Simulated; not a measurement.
# Na3HSe (Pm-3m): from the listed cell to zero pressure

Where does the pressure of Na3HSe (Pm-3m) vanish?

Computed with an electronic-structure code (DFT r²SCAN, scalar-relativistic, plane waves, PAW, unless a step's input says otherwise).

**Measured values to compare with.**

From “Hydride-based antiperovskites with soft anionic sublattices as fast alkali ionic conductors”, 2021, pmc:7794446, for a powder of Na3HSe at 300 K: lattice constant a 4.55901 ± 0.00007 Å.

The results are compared with them further down.

### 1 The structure to begin with

Symmetry: Pm-3m, No. 221, cubic system. The conventional cell has a = 4.559 Å, b = 4.559 Å, c = 4.559 Å, α = 90.00°, β = 90.00°, γ = 90.00°. Around Na (site symmetry 4/mmm) lie 2 H at 2.28 Å and 8 Na at 3.22 Å and 4 Se at 3.22 Å. Around H (site symmetry m-3m) lie 6 Na at 2.28 Å. Se (site symmetry m-3m) has 12 Na at 3.22 Å as nearest neighbours.

As a file:

```
Na H Se
1.0
     4.55901    0.00000    0.00000
     0.00000    4.55901    0.00000
     0.00000    0.00000    4.55901
Na H Se
3 1 1
Direct
  0.00000 0.50000 0.50000
  0.50000 0.00000 0.50000
  0.50000 0.50000 0.00000
  0.50000 0.50000 0.50000
  0.00000 0.00000 0.00000
```

### 2 First run, at the start cell

input.yaml

```yaml
crystal:
  lattice:
    - [4.55901, 0.0, 0.0]
    - [0.0, 4.55901, 0.0]
    - [0.0, 0.0, 4.55901]
  atoms:
    - { symbol: Na, position: [0.0, 0.5, 0.5] }
    - { symbol: Na, position: [0.5, 0.0, 0.5] }
    - { symbol: Na, position: [0.5, 0.5, 0.0] }
    - { symbol: H, position: [0.5, 0.5, 0.5] }
    - { symbol: Se, position: [0.0, 0.0, 0.0] }
basis:
  ecutwfc: 420
  ecutrho_ratio: 4
kpoints:
  mp_grid: { grid: [4, 4, 4] }
hamiltonian:
  xc: pbe
scf:
  occupations: { method: gaussian, width: 0.05 }
output:
  forces: true
  stress: true
  eigenvalues: true
```

Launch:

```bash
$ dft run input.yaml --threads 1 --pin off --max-ram 2560MiB --backend cpu --events-out ev --progress --plain --runs-dir out
```

Log, cut to the lines that bear on the results:

```text
Warning: RAYON_NUM_THREADS=1 ignored (pool sized by the plan → 1); use --threads N
[...]
Pseudopotentials: kind: paw
Pseudopotential: Na, paw, valence charge 9, recommended cutoff 420 eV (normal), Na.paw
Pseudopotential: H, paw, valence charge 1, recommended cutoff 420 eV (normal), H.paw
Pseudopotential: Se, paw, valence charge 16, recommended cutoff 420 eV (normal), Se.paw
Functional definition: PBE
[...]
Crystal: 5 atoms, lattice volume = 94.757 Å³
Basis set: ecut = 420 eV, 1863 PW (Γ), exchange–correlation on 64×64×64 points (8 copies of the dense FFT grid, shifted against one another)
Bands: 27, of which v1, the nominal top of the filled ones, is band 22 counted from 1 (21 counted from 0)
Symmetry: 48 space group operations
Space group: Pm-3m (ITA 221), of the structure as read, at distance tolerance 4.6e-5 Å
k-points: 10 of 64
[...]
SCF iter   1: F=—  HF=-9947.648963 eV  |F-HF|=—  |Δ(HF+E_count)|=         —  Δρ=9.41e-4  dr2=1.94e-3  ethr=1.77e-3  ⟨swp⟩=6.6  Hψ=1103  notcnv=0
[...]
SCF iter   7: F=-9947.647740 eV  HF=-9947.647740 eV  |F-HF|=1.91e-8  |Δ(HF+E_count)|=   5.30e-8  Δρ=4.01e-6  dr2=2.63e-8  ethr=2.27e-10  ⟨swp⟩=4.0  Hψ=779  notcnv=0
[...]
SCF converged after 7 iterations
Free energy (F): -9947.647740 eV
[...]
E sigma→0 (E₀):  -9947.647740 eV
Fermi energy:    4.872712 eV
[...]
--- Forces (eV/Å), atoms counted from 1 ---
  atom   1  Na     0.00000000    -0.00000000     0.00000000
  atom   2  Na     0.00000000    -0.00000000     0.00000000
  atom   3  Na     0.00000000     0.00000000     0.00000000
  atom   4  H      0.00000000     0.00000000     0.00000000
  atom   5  Se    -0.00000000     0.00000000     0.00000000
[...]
--- Stress (GPa, compression-positive) ---
       -0.173430       0.000000       0.000000
        0.000000      -0.173430       0.000000
        0.000000       0.000000      -0.173430
  P = ⅓ Tr σ = -0.1734 GPa (-1.734 kbar)
--- Band table (eV; the first three rows and the last of 10) ---
  k-point 0: bands = ["-47.5842", "-47.5701", "-47.5701", "-41.8716", "-41.8716", "-41.8716", "-41.8709", "-41.8709", "-19.5514", "-19.5514", "-19.5514", "-19.4884", "-19.4884", "-19.4884", "-19.4512", "-19.4512", "-19.4512", "-7.1713", "0.7535", "3.1824", "3.1824", "3.1824", "7.7543", [...]
[...]
```

It took 0.78 s on 1 thread of Intel Xeon 6975P-C (Granite Rapids), shared host; peak memory 0.35 GiB.

Read off: volume 18.951 Å³/atom, pressure -0.17 GPa, gap on the mesh 2.75 eV.

### 3 Next volume, run 2

Changes to input.yaml since step 2:

```diff
@@ -2,5 +2,5 @@
   lattice:
-    - [4.55901, 0.0, 0.0]
-    - [0.0, 4.55901, 0.0]
-    - [0.0, 0.0, 4.55901]
+    - [4.552923197, 0.0, 0.0]
+    - [0.0, 4.552923197, 0.0]
+    - [0.0, 0.0, 4.552923197]
   atoms:
```

Launch:

```bash
$ dft run input.yaml --threads 1 --pin off --max-ram 2560MiB --backend cpu --events-out ev --progress --plain --runs-dir out
```

Log, cut to the lines that bear on the results:

```text
Warning: RAYON_NUM_THREADS=1 ignored (pool sized by the plan → 1); use --threads N
[...]
[... 5 set-up lines as earlier in the session ...]
[...]
Crystal: 5 atoms, lattice volume = 94.378 Å³
Basis set: ecut = 420 eV, 1839 PW (Γ), exchange–correlation on 64×64×64 points (8 copies of the dense FFT grid, shifted against one another)
Bands: 27, of which v1, the nominal top of the filled ones, is band 22 counted from 1 (21 counted from 0)
[... 2 set-up lines as earlier in the session ...]
k-points: 10 of 64
[...]
SCF iter   1: F=—  HF=-9947.649330 eV  |F-HF|=—  |Δ(HF+E_count)|=         —  Δρ=9.56e-4  dr2=1.92e-3  ethr=1.77e-3  ⟨swp⟩=6.3  Hψ=1085  notcnv=0
[...]
SCF iter   7: F=-9947.648080 eV  HF=-9947.648080 eV  |F-HF|=2.48e-9  |Δ(HF+E_count)|=   7.72e-8  Δρ=1.73e-6  dr2=2.51e-9  ethr=2.27e-10  ⟨swp⟩=4.4  Hψ=850  notcnv=0
[...]
SCF converged after 7 iterations
Free energy (F): -9947.648080 eV
[...]
E sigma→0 (E₀):  -9947.648080 eV
Fermi energy:    4.908167 eV
[...]
--- Forces (eV/Å), atoms counted from 1 ---
  atom   1  Na     0.00000000     0.00000000     0.00000000
  atom   2  Na     0.00000000    -0.00000000     0.00000000
  atom   3  Na     0.00000000    -0.00000000     0.00000000
  atom   4  H      0.00000000     0.00000000    -0.00000000
  atom   5  Se    -0.00000000    -0.00000000     0.00000000
[...]
--- Stress (GPa, compression-positive) ---
       -0.068711       0.000000       0.000000
       -0.000000      -0.068711       0.000000
        0.000000       0.000000      -0.068711
  P = ⅓ Tr σ = -0.0687 GPa (-0.687 kbar)
--- Band table (eV; the first three rows and the last of 10) ---
[... band rows left out ...]
[...]
```

It took 0.79 s on 1 thread of Intel Xeon 6975P-C (Granite Rapids), shared host; peak memory 0.35 GiB.

This gives: volume 18.876 Å³/atom, pressure -0.07 GPa, gap on the mesh 2.77 eV.

### 4 Another level, run 3

Changes to input.yaml since step 3:

```diff
@@ -12,8 +12,8 @@
 basis:
-  ecutwfc: 420
+  ecutwfc: 500
   ecutrho_ratio: 4
 kpoints:
-  mp_grid: { grid: [4, 4, 4] }
+  mp_grid: { grid: [6, 6, 6] }
 hamiltonian:
-  xc: pbe
+  xc: r2scan
 scf:
```

Launch:

```bash
$ dft run input.yaml --threads 1 --pin off --max-ram 2560MiB --backend cpu --events-out ev --progress --plain --runs-dir out
```

Log, cut to the lines that bear on the results:

```text
Warning: RAYON_NUM_THREADS=1 ignored (pool sized by the plan → 1); use --threads N
[...]
[... 1 set-up line as earlier in the session ...]
Pseudopotential: Na, paw, valence charge 9, recommended cutoff 500 eV (meta_gga), Na.paw
Pseudopotential: H, paw, valence charge 1, recommended cutoff 500 eV (meta_gga), H.paw
Pseudopotential: Se, paw, valence charge 16, recommended cutoff 500 eV (meta_gga), Se.paw
Functional definition: r2SCAN
[...]
Crystal: 5 atoms, lattice volume = 94.378 Å³
Basis set: ecut = 500 eV, 2373 PW (Γ), exchange–correlation on 144×144×144 points (64 copies of the dense FFT grid, shifted against one another)
Bands: 27, of which v1, the nominal top of the filled ones, is band 22 counted from 1 (21 counted from 0)
[... 2 set-up lines as earlier in the session ...]
k-points: 20 of 216
[...]
SCF iter   1: F=—  HF=-9964.142334 eV  |F-HF|=—  |Δ(HF+E_count)|=         —  Δρ=7.45e-3  dr2=3.68e-2  dr2_τ=5.31e-3  ethr=1.77e-3  ⟨swp⟩=6.2  Hψ=2371  notcnv=0
[...]
SCF iter   7: F=-9964.158125 eV  HF=-9964.158125 eV  |F-HF|=9.57e-9  |Δ(HF+E_count)|=   1.04e-7  Δρ=3.35e-6  dr2=1.19e-8  dr2_τ=2.59e-10  ethr=2.27e-10  ⟨swp⟩=5.0  Hψ=1929  notcnv=0
[...]
SCF converged after 7 iterations
Free energy (F): -9964.158125 eV
[...]
E sigma→0 (E₀):  -9964.158125 eV
Fermi energy:    4.950649 eV
[...]
--- Forces (eV/Å), atoms counted from 1 ---
  atom   1  Na     0.00000000     0.00000000     0.00000000
  atom   2  Na     0.00000000    -0.00000000     0.00000000
  atom   3  Na     0.00000000     0.00000000     0.00000000
  atom   4  H      0.00000000     0.00000000    -0.00000000
  atom   5  Se    -0.00000000     0.00000000     0.00000000
[...]
--- Stress (GPa, compression-positive) ---
       -0.982222       0.000000       0.000000
       -0.000000      -0.982222       0.000000
        0.000000       0.000000      -0.982222
  P = ⅓ Tr σ = -0.9822 GPa (-9.822 kbar)
--- Band table (eV; the first three rows and the last of 20) ---
[... band rows left out ...]
[...]
```

Wall time 3.4 s (1 thread of Intel Xeon 6975P-C (Granite Rapids), shared host); peak memory 0.6 GiB.

In short: volume 18.876 Å³/atom, pressure -0.98 GPa, gap on the mesh 3.45 eV.

### 5 Next volume, run 4

Changes to input.yaml since step 4:

```diff
@@ -2,5 +2,5 @@
   lattice:
-    - [4.552923197, 0.0, 0.0]
-    - [0.0, 4.552923197, 0.0]
-    - [0.0, 0.0, 4.552923197]
+    - [4.5429636862, 0.0, 0.0]
+    - [0.0, 4.5429636862, 0.0]
+    - [0.0, 0.0, 4.5429636862]
   atoms:
```

Launch:

```bash
$ dft run input.yaml --threads 1 --pin off --max-ram 2560MiB --backend cpu --events-out ev --progress --plain --runs-dir out
```

Log, cut to the lines that bear on the results:

```text
Warning: RAYON_NUM_THREADS=1 ignored (pool sized by the plan → 1); use --threads N
[...]
[... 5 set-up lines as earlier in the session ...]
[...]
Crystal: 5 atoms, lattice volume = 93.760 Å³
Basis set: ecut = 500 eV, 2373 PW (Γ), exchange–correlation on 144×144×144 points (64 copies of the dense FFT grid, shifted against one another)
Bands: 27, of which v1, the nominal top of the filled ones, is band 22 counted from 1 (21 counted from 0)
[... 1 set-up line as earlier in the session ...]
Space group: Pm-3m (ITA 221), of the structure as read, at distance tolerance 4.5e-5 Å
k-points: 20 of 216
[...]
SCF iter   1: F=—  HF=-9964.145268 eV  |F-HF|=—  |Δ(HF+E_count)|=         —  Δρ=7.47e-3  dr2=3.65e-2  dr2_τ=5.40e-3  ethr=1.77e-3  ⟨swp⟩=6.2  Hψ=2401  notcnv=0
[...]
SCF iter   7: F=-9964.161597 eV  HF=-9964.161597 eV  |F-HF|=9.30e-9  |Δ(HF+E_count)|=   9.83e-8  Δρ=3.34e-6  dr2=1.18e-8  dr2_τ=2.59e-10  ethr=2.27e-10  ⟨swp⟩=5.0  Hψ=1942  notcnv=0
[...]
SCF converged after 7 iterations
Free energy (F): -9964.161597 eV
[...]
E sigma→0 (E₀):  -9964.161597 eV
Fermi energy:    5.009069 eV
[...]
--- Forces (eV/Å), atoms counted from 1 ---
  atom   1  Na     0.00000000     0.00000000     0.00000000
  atom   2  Na     0.00000000    -0.00000000    -0.00000000
  atom   3  Na     0.00000000    -0.00000000     0.00000000
  atom   4  H      0.00000000    -0.00000000    -0.00000000
  atom   5  Se    -0.00000000     0.00000000     0.00000000
[...]
--- Stress (GPa, compression-positive) ---
       -0.814443      -0.000000       0.000000
        0.000000      -0.814443       0.000000
        0.000000       0.000000      -0.814443
  P = ⅓ Tr σ = -0.8144 GPa (-8.144 kbar)
--- Band table (eV; the first three rows and the last of 20) ---
[... band rows left out ...]
[...]
```

Wall time 3.5 s (1 thread of Intel Xeon 6975P-C (Granite Rapids), shared host); peak memory 0.6 GiB.

In short: volume 18.752 Å³/atom, pressure -0.81 GPa, gap on the mesh 3.47 eV.

### 6 Next volume, run 5

Changes to input.yaml since step 5:

```diff
@@ -2,5 +2,5 @@
   lattice:
-    - [4.5429636862, 0.0, 0.0]
-    - [0.0, 4.5429636862, 0.0]
-    - [0.0, 0.0, 4.5429636862]
+    - [4.4986724414, 0.0, 0.0]
+    - [0.0, 4.4986724414, 0.0]
+    - [0.0, 0.0, 4.4986724414]
   atoms:
```

Launch:

```bash
$ dft run input.yaml --threads 1 --pin off --max-ram 2560MiB --backend cpu --events-out ev --progress --plain --runs-dir out
```

Log, cut to the lines that bear on the results:

```text
Warning: RAYON_NUM_THREADS=1 ignored (pool sized by the plan → 1); use --threads N
[...]
[... 5 set-up lines as earlier in the session ...]
[...]
Crystal: 5 atoms, lattice volume = 91.044 Å³
Basis set: ecut = 500 eV, 2325 PW (Γ), exchange–correlation on 144×144×144 points (64 copies of the dense FFT grid, shifted against one another)
Bands: 27, of which v1, the nominal top of the filled ones, is band 22 counted from 1 (21 counted from 0)
[... 2 set-up lines as earlier in the session ...]
k-points: 20 of 216
[...]
SCF iter   1: F=—  HF=-9964.149730 eV  |F-HF|=—  |Δ(HF+E_count)|=         —  Δρ=7.58e-3  dr2=3.52e-2  dr2_τ=5.81e-3  ethr=1.77e-3  ⟨swp⟩=6.2  Hψ=2293  notcnv=0
[...]
SCF iter   7: F=-9964.168708 eV  HF=-9964.168708 eV  |F-HF|=8.29e-9  |Δ(HF+E_count)|=   7.64e-8  Δρ=3.30e-6  dr2=1.10e-8  dr2_τ=2.58e-10  ethr=2.27e-10  ⟨swp⟩=5.0  Hψ=1914  notcnv=0
[...]
SCF converged after 7 iterations
Free energy (F): -9964.168708 eV
[...]
E sigma→0 (E₀):  -9964.168708 eV
Fermi energy:    5.276183 eV
[...]
--- Forces (eV/Å), atoms counted from 1 ---
  atom   1  Na     0.00000000     0.00000000     0.00000000
  atom   2  Na     0.00000000    -0.00000000     0.00000000
  atom   3  Na     0.00000000    -0.00000000    -0.00000000
  atom   4  H      0.00000000    -0.00000000     0.00000000
  atom   5  Se    -0.00000000     0.00000000     0.00000000
[...]
--- Stress (GPa, compression-positive) ---
       -0.003877       0.000000       0.000000
       -0.000000      -0.003877       0.000000
        0.000000       0.000000      -0.003877
  P = ⅓ Tr σ = -0.0039 GPa (-0.039 kbar)
--- Band table (eV; the first three rows and the last of 20) ---
[... band rows left out ...]
[...]
```

Wall time 3.5 s (1 thread of Intel Xeon 6975P-C (Granite Rapids), shared host); peak memory 0.59 GiB.

Read off: volume 18.209 Å³/atom, pressure 0.00 GPa, mesh gap 3.58 eV.

### 7 The runs together

```tsv
run	functional	volume (Å³/atom)	pressure (GPa)	energy from the first of its functional (meV/atom)	k mesh
1	PBE	18.951	-0.17	0.0	4×4×4
2	PBE	18.876	-0.07	-0.1	4×4×4
3	r2SCAN	18.876	-0.98	0.0	6×6×6
4	r2SCAN	18.752	-0.81	-0.7	6×6×6
5	r2SCAN	18.209	0.00	-2.1	6×6×6
```

The functional changes along the chain: a cheaper one finds the volume first.

### 8 Summary of results

| quantity | value |
| --- | --- |
| volume | 18.209 Å³/atom |
| pressure | 0.00 GPa |
| conventional cell | a = 4.499 Å, b = 4.499 Å, c = 4.499 Å, α = 90.00°, β = 90.00°, γ = 90.00° |
| gap on the mesh | 3.58 eV |

**Reading.** The volume went from 18.95 to 18.21 Å³/atom (-3.9 %), where 0.00 GPa is left. Measured lattice constant a of Na3HSe: 4.55901 Å (300 K; powder; “Hydride-based antiperovskites with soft anionic sublattices as fast alkali ionic conductors”, 2021, pmc:7794446). This calculation gives 4.499 Å (-1.3 %). The calculation has no thermal expansion or zero-point motion.

The gaps are Kohn-Sham values of a semilocal functional, not quasiparticle or optical gaps. Such gaps usually fall short of the measured ones.
